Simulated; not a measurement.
# Rb3Pt: which structure is lowest, part 2 of 4

Which of 2 starting structures gives the lowest energy for Rb3Pt? Each is relaxed alike.

DFT PBE, scalar-relativistic, plane waves, PAW.

## Step 6: A loose first relaxation (candidate B)

input.yaml

```yaml
crystal:
  lattice:
    - [7.842143975, 0.0, 0.0]
    - [-3.9210719875, 6.7914959025, 0.0]
    - [0.0, 0.0, 6.2945305225]
  atoms:
    - { symbol: Rb, position: [0.833, 0.666, 0.25] }
    - { symbol: Rb, position: [0.167, 0.833, 0.75] }
    - { symbol: Rb, position: [0.334, 0.167, 0.25] }
    - { symbol: Rb, position: [0.167, 0.334, 0.75] }
    - { symbol: Rb, position: [0.833, 0.167, 0.25] }
    - { symbol: Rb, position: [0.666, 0.833, 0.75] }
    - { symbol: Pt, position: [0.3333333333, 0.6666666667, 0.25] }
    - { symbol: Pt, position: [0.6666666667, 0.3333333333, 0.75] }
basis:
  ecutwfc: 420
kpoints:
  mp_grid: { grid: [3, 3, 4] }
hamiltonian:
  xc: pbe
scf:
  occupations: { method: gaussian, width: 0.1 }
  lower_state_search: "off"
output:
  forces: true
  stress: true
  eigenvalues: true
relax:
  adjacent_minimum: "off"
  f_tol: 0.04
  max_steps: 70
  cell: { stress_tol: 0.4 }
```

Started as:

```console
$ dft run input.yaml --threads 1 --pin off --max-ram 2560MiB --backend cpu --events-out ev --progress --plain --runs-dir out
```

The log of the run:

```text
Warning: RAYON_NUM_THREADS=1 ignored (pool sized by the plan → 1); use --threads N
Engine: dft, aarch64-unknown-linux-gnu
Pseudopotentials: kind: paw
Pseudopotential: Rb, paw, valence charge 9, recommended cutoff 420 eV (normal), Rb.paw
Pseudopotential: Pt, paw, valence charge 18, recommended cutoff 420 eV (normal), Pt.paw
Functional definition: PBE
  parameter kappa = 0.804
  parameter beta = 0.06672455060314922
  exchange = pbe_x(kappa = kappa, mu = beta*pi^2/3)
  correlation = pbe_c(beta = beta)
Crystal: 8 atoms, lattice volume = 335.246 Å³
Basis set: ecut = 420 eV, 6531 PW (Γ), exchange–correlation on 108×108×90 points (8 copies of the dense FFT grid, shifted against one another)
Bands: 54, of which v1, the nominal top of the filled ones, is band 45 counted from 1 (44 counted from 0)
Symmetry: 24 space group operations
Space group: P63/mmc (ITA 194), of the structure as read, at distance tolerance 6.9e-5 Å
k-points: 9 of 36
Non-local potential: Rb, projectors of the file, l = 0: 3, l = 1: 2, l = 2: 2
Non-local potential: Pt, projectors of the file, l = 0: 3, l = 1: 2, l = 2: 2, l = 3: 1
PAW form: soft (Blöchl's): semilocal exchange-correlation on the pseudo side does not see the compensation charge
PAW one-centre angular grid: Rb, 110 points (default); XC on 64 Gauss nodes
PAW one-centre angular grid: Pt, 590 points (default); XC on 64 Gauss nodes
Initial density: superposition of atomic densities (neutral atoms: chi_scale 0, normalization atom), corrected by the library's trained network
Initial wavefunctions: pseudopotential atomic-orbital guess
Functional: x = pbe(κ = 0.804, μ = 0.2195149727645171), c = pbe(β = 0.06672455060314922)
SCF iter   1: F=—  HF=-44648.319255 eV  |F-HF|=—  |Δ(HF+E_count)|=         —  Δρ=1.24e-3  dr2=6.05e-3  ethr=1.77e-3  ⟨swp⟩=9.9  Hψ=2173  notcnv=0
preconditioner: auto → Resta (q_TF=auto, 2.191 Å⁻¹)  ε∞=3.8  [insulator: Δε(μ)=0.302 eV  Ē_g=9.560 eV  σ=0.100 eV  W_gap=0.70  n_scr=58 (ndim 8)  ℏωp=16.0 eV  f_vac=0.000  D(μ)=3.85/eV (n_scr^D=20)  ε∞_Penn≈3.8]
SCF iter   2: F=—  HF=-44648.324634 eV  |F-HF|=—  |Δ(HF+E_count)|=   5.38e-3  Δρ=7.39e-4  dr2=3.43e-3  ethr=6.72e-6  ⟨swp⟩=3.1  Hψ=1008  notcnv=0
SCF iter   3: F=—  HF=-44648.325229 eV  |F-HF|=—  |Δ(HF+E_count)|=   5.94e-4  Δρ=3.38e-4  dr2=7.54e-4  ethr=3.81e-6  ⟨swp⟩=2.8  Hψ=759  notcnv=0
SCF iter   4: F=—  HF=-44648.325439 eV  |F-HF|=—  |Δ(HF+E_count)|=   2.10e-4  Δρ=1.36e-4  dr2=1.78e-4  ethr=8.38e-7  ⟨swp⟩=2.0  Hψ=580  notcnv=0
SCF iter   5: F=—  HF=-44648.325447 eV  |F-HF|=—  |Δ(HF+E_count)|=   8.31e-6  Δρ=5.04e-5  dr2=2.08e-5  ethr=1.98e-7  ⟨swp⟩=2.0  Hψ=559  notcnv=0
SCF iter   6: F=—  HF=-44648.325688 eV  |F-HF|=—  |Δ(HF+E_count)|=   2.42e-4  Δρ=9.66e-6  dr2=1.03e-6  ethr=2.31e-8  ⟨swp⟩=2.0  Hψ=579  notcnv=0
SCF iter   7: F=-44648.325688 eV  HF=-44648.325688 eV  |F-HF|=5.62e-9  |Δ(HF+E_count)|=   1.22e-7  Δρ=1.74e-6  dr2=1.22e-8  ethr=1.11e-10  ⟨swp⟩=9.4  Hψ=2559  notcnv=0
SCF 1 converged in 7 iterations: F = -44648.325688 eV  dr2 = 1.22e-8
relax step   1: F+E_penalty+E_count = -44648.32568824 eV  Δ(F+E_penalty+E_count) = +0.000e0 eV  max|allowed force component| = 7.412e-1 eV/Å  Δτ_max = 0.0000 Å  P = -0.015 GPa  Ω = 335.246 Å³  (7 SCF iters, dr2 threshold 1.00e-7 eV, accepted)
Crystal: 8 atoms, lattice volume = 335.136 Å³
Initial density: handed on by an earlier stage of this run
Initial wavefunctions: those handed on with the density
iter 1 solved again at ethr=4.11e-4 eV; its pass at ethr=3.10e-3 eV (dr2=3.70e-1 eV) is discarded
SCF iter   1: F=—  HF=-44648.860969 eV  |F-HF|=—  |Δ(HF+E_count)|=         —  Δρ=5.11e-3  dr2=3.53e-1  ethr=4.11e-4  ⟨swp⟩=1.0  Hψ=2339  notcnv=0
preconditioner: auto → Resta (q_TF=auto, 2.191 Å⁻¹)  ε∞=3.8  [insulator: Δε(μ)=0.148 eV  Ē_g=9.630 eV  σ=0.100 eV  W_gap=0.61  n_scr=58 (ndim 8)  ℏωp=16.0 eV  f_vac=0.000  D(μ)=4.46/eV (n_scr^D=20)  ε∞_Penn≈3.8]
SCF iter   2: F=—  HF=-44648.777686 eV  |F-HF|=—  |Δ(HF+E_count)|=   8.33e-2  Δρ=1.91e-3  dr2=3.90e-2  ethr=3.92e-4  ⟨swp⟩=2.4  Hψ=817  notcnv=0
SCF iter   3: F=—  HF=-44648.767738 eV  |F-HF|=—  |Δ(HF+E_count)|=   9.95e-3  Δρ=5.68e-4  dr2=9.91e-4  ethr=4.33e-5  ⟨swp⟩=2.1  Hψ=786  notcnv=0
SCF iter   4: F=—  HF=-44648.767664 eV  |F-HF|=—  |Δ(HF+E_count)|=   7.50e-5  Δρ=2.15e-4  dr2=1.94e-4  ethr=1.10e-6  ⟨swp⟩=2.0  Hψ=638  notcnv=0
SCF iter   5: F=—  HF=-44648.767879 eV  |F-HF|=—  |Δ(HF+E_count)|=   2.16e-4  Δρ=4.75e-5  dr2=1.73e-5  ethr=2.16e-7  ⟨swp⟩=2.0  Hψ=593  notcnv=0
SCF iter   6: F=-44648.767883 eV  HF=-44648.767883 eV  |F-HF|=7.46e-8  |Δ(HF+E_count)|=   3.36e-6  Δρ=1.04e-5  dr2=4.10e-7  ethr=8.89e-10  ⟨swp⟩=8.7  Hψ=2644  notcnv=0
SCF 2 converged in 6 iterations: F = -44648.767883 eV  dr2 = 4.10e-7
relax step   2: F+E_penalty+E_count = -44648.76788258 eV  Δ(F+E_penalty+E_count) = -4.422e-1 eV  max|allowed force component| = 2.200e-1 eV/Å  Δτ_max = 0.1513 Å  P = -0.120 GPa  Ω = 335.136 Å³  energy of the carried Pulay correction = +3.690e-6 eV  (6 SCF iters, dr2 threshold 8.00e-7 eV, accepted)
Crystal: 8 atoms, lattice volume = 332.230 Å³
Basis set: ecut = 420 eV, 6507 PW (Γ), exchange–correlation on 108×108×90 points (8 copies of the dense FFT grid, shifted against one another)
iter 1 solved again at ethr=7.77e-5 eV; its pass at ethr=3.10e-3 eV (dr2=7.00e-2 eV) is discarded
SCF iter   1: F=—  HF=-44648.904762 eV  |F-HF|=—  |Δ(HF+E_count)|=         —  Δρ=2.57e-3  dr2=7.18e-2  ethr=7.77e-5  ⟨swp⟩=3.0  Hψ=2775  notcnv=0
preconditioner: auto → Resta (q_TF=auto, 2.195 Å⁻¹)  ε∞=3.8  [insulator: Δε(μ)=0.200 eV  Ē_g=9.632 eV  σ=0.100 eV  W_gap=0.68  n_scr=58 (ndim 8)  ℏωp=16.0 eV  f_vac=0.000  D(μ)=3.89/eV (n_scr^D=20)  ε∞_Penn≈3.8]
SCF iter   2: F=—  HF=-44648.887241 eV  |F-HF|=—  |Δ(HF+E_count)|=   1.75e-2  Δρ=9.59e-4  dr2=9.63e-3  ethr=7.77e-5  ⟨swp⟩=2.0  Hψ=708  notcnv=0
SCF iter   3: F=—  HF=-44648.884952 eV  |F-HF|=—  |Δ(HF+E_count)|=   2.29e-3  Δρ=3.71e-4  dr2=8.13e-4  ethr=1.07e-5  ⟨swp⟩=2.0  Hψ=761  notcnv=0
SCF iter   4: F=—  HF=-44648.884938 eV  |F-HF|=—  |Δ(HF+E_count)|=   1.45e-5  Δρ=3.07e-4  dr2=5.93e-4  ethr=9.04e-7  ⟨swp⟩=2.0  Hψ=603  notcnv=0
SCF iter   5: F=—  HF=-44648.885093 eV  |F-HF|=—  |Δ(HF+E_count)|=   1.56e-4  Δρ=5.28e-5  dr2=1.83e-5  ethr=6.58e-7  ⟨swp⟩=2.0  Hψ=583  notcnv=0
SCF iter   6: F=-44648.885096 eV  HF=-44648.885096 eV  |F-HF|=3.96e-8  |Δ(HF+E_count)|=   3.10e-6  Δρ=8.97e-6  dr2=2.39e-7  ethr=8.89e-10  ⟨swp⟩=6.6  Hψ=2474  notcnv=0
SCF 3 converged in 6 iterations: F = -44648.885096 eV  dr2 = 2.39e-7
relax step   3: F+E_penalty+E_count = -44648.88509633 eV  Δ(F+E_penalty+E_count) = -1.172e-1 eV  max|allowed force component| = 2.815e-2 eV/Å  Δτ_max = 0.0827 Å  P = +0.067 GPa  Ω = 332.230 Å³  energy of the carried Pulay correction = +1.019e-4 eV  (6 SCF iters, dr2 threshold 8.00e-7 eV, accepted)
[... 11 lines left out ...]
relax step   4: F+E_penalty+E_count = -44648.97377182 eV  Δ(F+E_penalty+E_count) = -8.868e-2 eV  max|allowed force component| = 1.041e-1 eV/Å  Δτ_max = 0.0486 Å  P = +0.285 GPa  Ω = 332.408 Å³  energy of the carried Pulay correction = +9.582e-5 eV  (6 SCF iters, dr2 threshold 8.00e-7 eV, accepted)
[... 12 lines left out ...]
relax step   5: F+E_penalty+E_count = -44649.03983893 eV  Δ(F+E_penalty+E_count) = -6.607e-2 eV  max|allowed force component| = 4.846e-2 eV/Å  Δτ_max = 0.0242 Å  P = +0.378 GPa  Ω = 339.609 Å³  energy of the carried Pulay correction = -1.457e-4 eV  (7 SCF iters, dr2 threshold 8.00e-7 eV, accepted)
[... 12 lines left out ...]
relax step   6: F+E_penalty+E_count = -44649.05975879 eV  Δ(F+E_penalty+E_count) = -1.992e-2 eV  max|allowed force component| = 2.058e-2 eV/Å  Δτ_max = 0.0008 Å  P = +0.136 GPa  Ω = 350.014 Å³  energy of the carried Pulay correction = -4.858e-4 eV  (7 SCF iters, dr2 threshold 4.57e-7 eV, accepted)
[... 14 lines left out ...]
relax step   7: F+E_penalty+E_count = -44649.06718544 eV  Δ(F+E_penalty+E_count) = -7.427e-3 eV  max|allowed force component| = 2.807e-2 eV/Å  Δτ_max = 0.0170 Å  P = +0.028 GPa  Ω = 358.091 Å³  energy of the carried Pulay correction = -7.428e-4 eV  (9 SCF iters, accepted)
[... 16 lines left out ...]
relax step   8: F+E_penalty+E_count = -44649.07135201 eV  Δ(F+E_penalty+E_count) = -4.167e-3 eV  max|allowed force component| = 9.696e-3 eV/Å  Δτ_max = 0.0285 Å  P = -0.022 GPa  Ω = 366.140 Å³  energy of the carried Pulay correction = -9.930e-4 eV  (10 SCF iters, accepted)
Basis set: ecut = 420 eV, 7175 PW (Γ), exchange–correlation on 120×120×72 points (8 copies of the dense FFT grid, shifted against one another)
Initial wavefunctions: pseudopotential atomic-orbital guess (no wavefunctions were taken with the density)
iter 1 solved again at ethr=1.12e-6 eV; its pass at ethr=3.10e-3 eV (dr2=1.01e-3 eV) is discarded
SCF iter   1: F=—  HF=-44649.083192 eV  |F-HF|=—  |Δ(HF+E_count)|=         —  Δρ=5.05e-4  dr2=1.48e-4  ethr=1.12e-6  ⟨swp⟩=3.1  Hψ=3184  notcnv=0
preconditioner: auto → Kerker (q_TF=auto, 2.159 Å⁻¹)  [metal: Δε(μ)=0.054 eV  Ē_g=9.558 eV  σ=0.100 eV  W_gap=0.29  n_scr=68 (ndim 8)  ℏωp=15.3 eV  f_vac=0.000  D(μ)=6.01/eV (n_scr^D=32)]
SCF iter   2: F=—  HF=-44649.088233 eV  |F-HF|=—  |Δ(HF+E_count)|=   5.04e-3  Δρ=2.55e-4  dr2=3.67e-5  ethr=1.65e-7  ⟨swp⟩=2.0  Hψ=874  notcnv=0
SCF iter   3: F=—  HF=-44649.089716 eV  |F-HF|=—  |Δ(HF+E_count)|=   1.48e-3  Δρ=1.08e-4  dr2=4.90e-6  ethr=4.08e-8  ⟨swp⟩=2.0  Hψ=604  notcnv=0
SCF iter   4: F=—  HF=-44649.090356 eV  |F-HF|=—  |Δ(HF+E_count)|=   6.39e-4  Δρ=6.48e-6  dr2=3.28e-7  ethr=5.44e-9  ⟨swp⟩=2.0  Hψ=895  notcnv=0
SCF iter   5: F=—  HF=-44649.090356 eV  |F-HF|=—  |Δ(HF+E_count)|=   8.41e-8  Δρ=2.16e-6  dr2=5.82e-8  ethr=3.64e-10  ⟨swp⟩=2.0  Hψ=604  notcnv=0
SCF iter   6: F=—  HF=-44649.090356 eV  |F-HF|=—  |Δ(HF+E_count)|=   6.86e-9  Δρ=7.01e-7  dr2=1.12e-8  ethr=6.47e-11  ⟨swp⟩=2.0  Hψ=562  notcnv=0
SCF iter   7: F=-44649.090356 eV  HF=-44649.090356 eV  |F-HF|=5.09e-11  |Δ(HF+E_count)|=   1.63e-9  Δρ=1.58e-7  dr2=2.21e-10  ethr=5.69e-12  ⟨swp⟩=6.1  Hψ=1818  notcnv=0
SCF 9 converged in 7 iterations: F = -44649.090356 eV  dr2 = 2.21e-10
relax step   9: F+E_penalty+E_count = -44649.09035565 eV  Δ(F+E_penalty+E_count) = -1.900e-2 eV  max|allowed force component| = 9.851e-3 eV/Å  Δτ_max = 0.0000 Å  P = +0.095 GPa  Ω = 366.140 Å³  stress off target by 1.50e-1 GPa  SCF on the basis re-selected at this cell (its energy is not comparable with the rows above)  (7 SCF iters)
basis re-selected at this cell: Δ(F+E_penalty+E_count) = -1.900e-2 eV, ΔP = +0.117 GPa vs the last step (what re-selecting the basis moved, of the pressure what is left beyond the Pulay correction that the steps carried, after the strain that the cell walked since its last selection, with what the two solves' SCF thresholds leave and, on support functions, any second-order correction that the steps lacked; it is no measure of the basis error at this ecutwfc). The dense FFT grid was sized anew with the basis: this SCF ran on 60×60×36 points, the steps before it on 54×54×45, so part of this shift can come from that change (see relax.cell in the input reference). This SCF's stress stands 1.50e-1 GPa from its target on what of the cell is left free (relax.cell.stress_tol is 4.00e-1 GPa) and its largest allowed force component is 9.85e-3 eV/Å (relax.f_tol is 4.00e-2 eV/Å): within both
SCF converged after 7 iterations
Free energy (F): -44649.090356 eV
Harris-Foulkes:  -44649.090356 eV  (|F-HF|=5.09e-11)
Internal energy: -44649.060341 eV  (E = F + TS)
E sigma→0 (E₀):  -44649.075348 eV
Entropy (-TS):   -0.030015 eV (-3.752 meV/atom)
Fermi energy:    5.564188 eV
--- Per-component energies (eV) ---
  E_band       = -1330.174585
  E_kinetic    = 2437.594150
  E_local      = -10621.535826  (includes V_loc(G=0)·N_el)
  E_nonlocal   = 1444.511869
  E_hartree    = 3819.436010
  E_xc         = -1305.173531
  E_vxc        = -1424.002949  (∫ρ·V_xc dr)
  E_paw        = -34619.297448  (= ΣΔE_a)
  E_vpaw       = -805.614787  (= ΣTr[D̂ρ^β])
  E_aug_tail   = 0.000399  (compensation charges beyond the density's cutoff)
  E_ewald      = -5804.595964
  E_smearing   = -0.030015  (= −TS)
  E_closure    = 0.000000  (closes the sum)
  Σ components = -44649.090356   (vs F -44649.090356, Δ=0.00e0)
--- Forces (eV/Å), atoms counted from 1 ---
  atom   1  Rb    -0.00000000    -0.00985113     0.00000000
  atom   2  Rb     0.00853133    -0.00492556    -0.00000000
  atom   3  Rb     0.00853133     0.00492556     0.00000000
  atom   4  Rb     0.00000000     0.00985113    -0.00000000
  atom   5  Rb    -0.00853133     0.00492556     0.00000000
  atom   6  Rb    -0.00853133    -0.00492556    -0.00000000
  atom   7  Pt    -0.00000000     0.00000000     0.00000000
  atom   8  Pt     0.00000000    -0.00000000    -0.00000000
  max |Σ_I F_I| component: 1.13e-17 eV/Å
--- Stress (GPa, compression-positive) ---
        0.149801      -0.000000       0.000000
        0.000000       0.149801       0.000000
        0.000000       0.000000      -0.015391
  P = ⅓ Tr σ = 0.0947 GPa (0.947 kbar)
--- Band table (eV; the first three rows and the last of 9) ---
  k-point 0: bands = ["-90.9515", "-90.9515", "-45.2441", "-45.2441", "-45.2064", "-45.2064", "-45.2064", "-45.2064", "-22.9803", "-22.9261", "-22.9261", "-22.9249", "-22.8994", "-22.8994", "-7.4477", "-7.2677", "-7.2646", "-7.2646", "-7.1964", "-7.1944", "-7.1944", "-7.1405", "-7.0522", "-7.0522", "-6.9050", "-6.9050", "-6.8815", "-6.8761", "-6.8761", "-6.8369", "-6.8369", "-6.8197", "2.3109", "3.3426", "3.9618", "3.9680", "4.1168", "4.1168", "4.1183", "4.1183", "4.1627", "4.1627", "4.1846", "4.1846", "5.5267", "6.0885", "6.0885", "6.2228", "6.2228", "7.4512", "7.9711", "8.1658", "8.1658", "8.2959"]
  k-point 1: bands = ["-90.9515", "-90.9515", "-45.2441", "-45.2441", "-45.2064", "-45.2064", "-45.2064", "-45.2064", "-22.9716", "-22.9324", "-22.9219", "-22.9219", "-22.9030", "-22.9030", "-7.4220", "-7.3335", "-7.3026", "-7.3026", "-7.2457", "-7.2457", "-7.1287", "-7.0944", "-6.9832", "-6.9832", "-6.9494", "-6.9032", "-6.9032", "-6.8807", "-6.8807", "-6.8675", "-6.8360", "-6.8360", "2.7235", "3.4279", "4.0012", "4.0012", "4.0069", "4.0348", "4.1347", "4.1347", "4.1703", "4.1703", "4.2609", "4.2609", "5.3249", "6.5032", "6.5032", "6.6022", "6.6022", "6.9072", "7.4766", "7.9779", "8.0623", "8.0623"]
  k-point 2: bands = ["-90.9515", "-90.9515", "-45.2441", "-45.2441", "-45.2064", "-45.2064", "-45.2064", "-45.2064", "-22.9515", "-22.9515", "-22.9122", "-22.9122", "-22.9122", "-22.9122", "-7.3809", "-7.3809", "-7.3108", "-7.3108", "-7.3108", "-7.3108", "-7.0555", "-7.0555", "-6.9818", "-6.9818", "-6.8985", "-6.8985", "-6.8985", "-6.8985", "-6.8772", "-6.8772", "-6.8772", "-6.8772", "3.4114", "3.4114", "4.0377", "4.0377", "4.0377", "4.0377", "4.0446", "4.0446", "4.2410", "4.2410", "4.2410", "4.2410", "5.5200", "5.5200", "7.1381", "7.1381", "7.1381", "7.1381", "7.6389", "7.6389", "7.6389", "7.6389"]
  k-point 8: bands = ["-90.9515", "-90.9515", "-45.2441", "-45.2441", "-45.2064", "-45.2064", "-45.2064", "-45.2064", "-22.9507", "-22.9507", "-22.9129", "-22.9129", "-22.9122", "-22.9122", "-7.3291", "-7.3291", "-7.3147", "-7.3147", "-7.2060", "-7.2060", "-7.1554", "-7.1554", "-7.0759", "-7.0759", "-7.0412", "-7.0412", "-6.8298", "-6.8298", "-6.8230", "-6.8230", "-6.8210", "-6.8210", "3.4953", "3.4953", "4.0699", "4.0699", "4.0704", "4.0704", "4.1489", "4.1489", "4.1898", "4.1898", "4.2353", "4.2353", "5.7995", "5.7995", "5.9867", "5.9867", "7.1427", "7.1427", "7.4624", "7.4624", "8.0127", "8.0127"]
--- Relaxed structure (8 steps of the walk, 8 accepted, 1 SCFs on fresh bases) ---
  F+E_penalty+E_count = -44649.09035565 eV   max|allowed force component| = 9.851e-3 eV/Å   (the final SCF, on the basis selected at the relaxed cell)
  cell:  # Å, volume = 366.1396 Å³
    - [8.942956032767153, -1.1595411320439942e-33, -1.1233054716676182e-33]
    - [-4.471478016383577, 7.744827109303653, 1.0009867695576502e-33]
    - [-3.4901650003198456e-34, 4.362706250399806e-34, 5.286325882673376]
  atoms:
    - { symbol: Rb, position: [0.8070036613504452, 0.6140073227008908, 0.25] }
    - { symbol: Rb, position: [0.1929963386495547, 0.8070036613504453, 0.7499999999999999] }
    - { symbol: Rb, position: [0.38599267729910935, 0.19299633864955468, 0.25] }
    - { symbol: Rb, position: [0.19299633864955468, 0.38599267729910935, 0.7499999999999999] }
    - { symbol: Rb, position: [0.8070036613504452, 0.19299633864955468, 0.25] }
    - { symbol: Rb, position: [0.6140073227008906, 0.8070036613504453, 0.7499999999999999] }
    - { symbol: Pt, position: [0.3333333333333334, 0.666666666666667, 0.25] }
    - { symbol: Pt, position: [0.6666666666666667, 0.3333333333333334, 0.7499999999999999] }
```

It took 97 s on 1 thread of Arm Neoverse V2, shared host; peak memory 0.57 GiB.

Step by step:

| step | E - E(step 1) (eV/cell) | largest force component (eV/Å) | pressure (GPa) | volume (Å³) |
| --- | --- | --- | --- | --- |
| 1 | 0.0000 | 0.7412 | -0.02 | 335.25 |
| 2 | -0.4422 | 0.2200 | -0.12 | 335.14 |
| 3 | -0.5594 | 0.0282 | 0.07 | 332.23 |
| 4 | -0.6481 | 0.1041 | 0.29 | 332.41 |
| 5 | -0.7142 | 0.0485 | 0.38 | 339.61 |
| 6 | -0.7341 | 0.0206 | 0.14 | 350.01 |
| 7 | -0.7415 | 0.0281 | 0.03 | 358.09 |
| 8 | -0.7457 | 0.0097 | -0.02 | 366.14 |
| 9 | -0.7647 | 0.0099 | 0.09 | 366.14 |

Step 1 is the start. Step 9 repeats the geometry before it on a plane-wave basis chosen anew for that cell, so its energy need not be comparable with the rows above.

|  | before | after | change |
| --- | --- | --- | --- |
| a (Å) | 7.842 | 8.943 | +14.0 % |
| b (Å) | 7.842 | 8.943 | +14.0 % |
| c (Å) | 6.295 | 5.286 | -16.0 % |
| volume (Å³/atom) | 41.91 | 45.77 | +9.2 % |
| shortest distance (Å) | 3.874 | 3.422 | -11.7 % |
| space group (0.01 Å) | P6_3/mmc | P6_3/mmc | same |

The run keeps the 24 symmetry operations of the start, so it could not have lowered the symmetry.

(Continued in part 3 of 4.)
